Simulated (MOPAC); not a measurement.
# PM7-HH run of AsBr3 (arsenous tribromide)

What is the adiabatic ionisation energy of AsBr3 (arsenous tribromide) at PM7-HH? 

The results are computed with MOPAC 23.2.5.

2 further runs of the same task are left out: 2 set aside as unsound or not needed.

**The experiment to reproduce.**

From CRC Handbook of Chemistry and Physics, for the gas at 298.15 K: heat of formation -31.1 kcal/mol.

The runs below are set against these values where they give the same quantity.

## 1. The system as given

The species is AsBr3 (4 atoms), meant as a singlet with charge 0. As SMILES, `Br[As](Br)Br`. All atoms were displaced at random from a relaxed shape. The run starts from this shape.

Bond lengths: Br1–As2 2.337 Å, As2–Br3 2.356 Å, As2–Br4 2.322 Å. Angles: Br1–As2–Br3 99.5°, Br1–As2–Br4 100.2°, Br3–As2–Br4 99.6°.

## 2. A geometry optimisation at PM7-HH

File run.mop:

```
DISP CYCLES=300 GRADIENTS PRECISE GNORM=0.01 PM7-HH THREADS=1 AUX(PRECISION=6)
AsBr3 charge 0
Br[As](Br)Br
Br     0.779411     0.497644     1.858826
As    -0.774376    -0.132063     0.230674
Br     0.415249    -1.896345    -0.779567
Br    -0.413259     1.532979    -1.347239
```

On the command line:

```bash
mopac run.mop
```

run.out:

```text
MOPAC v23.2.5
PM7-HH CALCULATION RESULTS
[...]
 *  GNORM      - EXIT WHEN GRADIENT NORM DROPS BELOW 0.010
[...]
           Empirical Formula: Br3 As  =     4 atoms
      MOLECULAR POINT GROUP   :   C3v
[...]
 CYCLE:     1 TIME:   0.008 TIME LEFT:  2.00D  GRAD.:    19.897 HEAT: -38.49881
[...]
 CYCLE:    14 TIME:   0.008 TIME LEFT:  2.00D  GRAD.:     0.005 HEAT: -38.92398
[...]
     SCF FIELD WAS ACHIEVED
[...]
                              SUM =        -38.92398 KCAL/MOL = FINAL HEAT OF FORMATION
          TOTAL ENERGY            =       -797.61085 EV
          ELECTRONIC ENERGY       =      -1869.97985 EV
          CORE-CORE REPULSION     =       1072.36900 EV
          COSMO AREA              =        143.06 SQUARE ANGSTROMS
          COSMO VOLUME            =        139.52 CUBIC ANGSTROMS
          GRADIENT NORM           =          0.00462          =       0.00231 PER ATOM
          IONIZATION POTENTIAL    =          9.758819 EV
          HOMO LUMO ENERGIES (EV) =         -9.759 -2.489
          NO. OF FILLED LEVELS    =         13
          MOLECULAR WEIGHT        =        314.6336         POINT GROUP:  C3v
[...]
                             CARTESIAN COORDINATES
   1   Br        0.766915818     0.495820239     1.855367885
   2   As       -0.737452791    -0.138433870     0.220172950
   3   Br        0.399815899    -1.889096581    -0.770317600
   4   Br       -0.421084228     1.533723388    -1.342861900
           Empirical Formula: Br3 As  =     4 atoms
      MOLECULAR POINT GROUP   :   C3v
[...]
              NET ATOMIC CHARGES AND DIPOLE CONTRIBUTIONS
  ATOM NO.   TYPE          CHARGE      No. of ELECS.   s-Pop       p-Pop       d-Pop
    1         Br          -0.082295        7.0823     1.92290     5.15656     0.00283
    2         As           0.246886        4.7531     1.85840     2.54004     0.35468
    3         Br          -0.082296        7.0823     1.92290     5.15656     0.00283
    4         Br          -0.082295        7.0823     1.92290     5.15656     0.00283
 DIPOLE           X         Y         Z       TOTAL
 POINT-CHG.    -1.169    -0.220     0.363     1.244
 HYBRID         0.133     0.025    -0.041     0.142
 SUM           -1.036    -0.195     0.322     1.102
[...]
 * JOB ENDED NORMALLY *
[...]
```

Run time: 0.1 s. Hardware: 1 thread of Arm Neoverse V1, shared host.

Steps, from the record of the run:

| step | energy from the first frame kept (eV) | largest force (eV/Å) |
| --- | --- | --- |
| 0 | 0.0000 | 0.5940 |
| 1 | -0.0140 | 0.2006 |
| 2 | -0.0161 | 0.1203 |
| 3 | -0.0169 | 0.1115 |
| 4 | -0.0183 | 0.0495 |
| 5 | -0.0184 | 0.0140 |
| 6 | -0.0184 | 0.0049 |
| 7 | -0.0184 | 0.0046 |
| 8 | -0.0184 | 0.0047 |
| 9 | -0.0184 | 0.0022 |
| 10 | -0.0184 | 0.0008 |
| 11 | -0.0184 | 0.0005 |
| 12 | -0.0184 | 0.0003 |
| 13 | -0.0184 | 0.0001 |

After the run. Bond lengths: Br1–As2 2.311 Å, As2–Br3 2.311 Å, As2–Br4 2.311 Å. Angles: Br1–As2–Br3 101.0°, Br1–As2–Br4 101.0°, Br3–As2–Br4 101.0°.

## 3. The doublet cation: a geometry optimisation at PM7-HH

File calc.mop:

```
DISP CHARGE=1 CYCLES=300 UHF GNORM=0.05 PM7-HH AUX(PRECISION=9) THREADS=1
AsBr3, PM7-HH

Br     0.766916 +1     0.495820 +1     1.855368 +1
As    -0.737453 +1    -0.138434 +1     0.220173 +1
Br     0.399816 +1    -1.889097 +1    -0.770318 +1
Br    -0.421084 +1     1.533723 +1    -1.342862 +1
```

On the command line:

```bash
mopac calc.mop
```

calc.out:

```text
MOPAC v23.2.5
PM7-HH CALCULATION RESULTS
[...]
 *  GNORM      - EXIT WHEN GRADIENT NORM DROPS BELOW 0.050
[...]
           Empirical Formula: Br3 As  =     4 atoms
      MOLECULAR POINT GROUP   :   C3v
[...]
 CYCLE:     1 TIME:   0.016 TIME LEFT:  2.00D  GRAD.:    80.417 HEAT:  180.8979
[...]
 CYCLE:    23 TIME:   0.000 TIME LEFT:  2.00D  GRAD.:     0.039 HEAT:  161.8474
[...]
     SCF FIELD WAS ACHIEVED
[...]
                              SUM =        161.84737 KCAL/MOL = FINAL HEAT OF FORMATION
          TOTAL ENERGY            =       -788.90124 EV
          ELECTRONIC ENERGY       =      -1879.08924 EV
          CORE-CORE REPULSION     =       1090.18800 EV
          COSMO AREA              =        142.09 SQUARE ANGSTROMS
          COSMO VOLUME            =        134.03 CUBIC ANGSTROMS
          GRADIENT NORM           =          0.03879          =       0.01940 PER ATOM
          IONIZATION POTENTIAL    =         14.792186 EV
          ALPHA SOMO LUMO (EV)    =        -14.792 -7.237
          BETA  SOMO LUMO (EV)    =        -15.160 -7.202
          NO. OF ALPHA ELECTRONS  =         13
          NO. OF BETA  ELECTRONS  =         12
          MOLECULAR WEIGHT        =        314.6336         POINT GROUP:  D3h
[...]
                             CARTESIAN COORDINATES
   1   Br        0.542160073     0.464662986     2.003713834
   2   As        0.008028588     0.002669452    -0.011723548
   3   Br        0.168872517    -2.005108360    -0.722178929
   4   Br       -0.687249919     1.544257966    -1.314796654
           Empirical Formula: Br3 As  =     4 atoms
      MOLECULAR POINT GROUP   :   D3h
[...]
              NET ATOMIC CHARGES AND DIPOLE CONTRIBUTIONS
  ATOM NO.   TYPE          CHARGE      No. of ELECS.   s-Pop       p-Pop       d-Pop
    1         Br           0.336487        6.6635     1.88302     4.77682     0.00367
    2         As          -0.010161        5.0102     1.44898     2.48965     1.07153
    3         Br           0.336032        6.6640     1.88308     4.77721     0.00367
    4         Br           0.337641        6.6624     1.88284     4.77585     0.00367
 DIPOLE           X         Y         Z       TOTAL
 POINT-CHG.    -0.004     0.011    -0.005     0.013
 HYBRID        -0.000     0.001    -0.000     0.001
 SUM           -0.005     0.012    -0.005     0.014
[...]
                    (S**2)  =    0.768512
[...]
 * JOB ENDED NORMALLY *
[...]
```

It took 0.22 s on 1 thread of Arm Neoverse V1, shared host.

Step by step:

| step | energy from the first frame kept (eV) | largest force (eV/Å) |
| --- | --- | --- |
| 0 | 0.0000 | 2.6689 |
| 1 | -0.2188 | 1.5515 |
| 2 | -0.3260 | 1.0309 |
| 3 | -0.4529 | 0.9463 |
| 4 | -0.5842 | 0.6514 |
| 5 | -0.6919 | 0.6783 |
| 6 | -0.7540 | 1.3720 |
| 7 | -0.7943 | 0.8523 |
| 8 | -0.8241 | 0.0922 |
| 9 | -0.8249 | 0.0653 |
| 10 | -0.8252 | 0.0267 |
| 11 | -0.8255 | 0.0267 |
| 12 | -0.8258 | 0.0395 |
| 13 | -0.8260 | 0.0290 |
| 14 | -0.8260 | 0.0147 |
| 15 | -0.8260 | 0.0081 |
| 16 | -0.8261 | 0.0063 |
| 17 | -0.8261 | 0.0186 |
| 18 | -0.8261 | 0.0034 |
| 19 | -0.8261 | 0.0028 |
| 20 | -0.8261 | 0.0073 |
| 21 | -0.8261 | 0.0024 |
| 22 | -0.8261 | 0.0014 |

After the run. Bond lengths: Br1–As2 2.136 Å, As2–Br3 2.136 Å, As2–Br4 2.135 Å. Angles: Br1–As2–Br3 119.9°, Br1–As2–Br4 120.1°, Br3–As2–Br4 120.0°.

## 4. Summary of results

Level: PM7-HH.

| quantity | value |
| --- | --- |
| run 1, PM7-HH: total energy at the end | -29.31166 Eh |
| run 1, PM7-HH: dipole moment | 1.10 D |
| run 1, PM7-HH: HOMO energy | -9.76 eV |
| run 1, PM7-HH: LUMO energy | -2.49 eV |
| run 1, PM7-HH: HOMO–LUMO gap | 7.27 eV |
| run 1, PM7-HH: dispersion energy | -1.36 kJ/mol |
| run 1, PM7-HH: heat of formation | -38.9 kcal/mol |
| doublet cation: total energy at the end | -28.99159 Eh |
| doublet cation: HOMO energy (over α and β) | -14.79 eV |
| doublet cation: LUMO energy (over α and β) | -7.24 eV |
| doublet cation: dispersion energy | -1.69 kJ/mol |
| doublet cation: heat of formation | 161.8 kcal/mol |
| doublet cation: ⟨S²⟩ | 0.769 |
| adiabatic ionisation energy (to the doublet cation, no zero-point term) | 8.706 eV |

**Reading.** The adiabatic ionisation energy (to the doublet cation, no zero-point term) is 8.71 eV (840 kJ/mol). The optimisation (run 1, PM7-HH) took 13 steps and changed the energy by -0.018 eV. The measured heat of formation at 298 K is -31.1 kcal/mol (CRC Handbook of Chemistry and Physics); the method is off by -7.9 kcal/mol. The optimisation (doublet cation) took 22 steps and changed the energy by -0.826 eV.
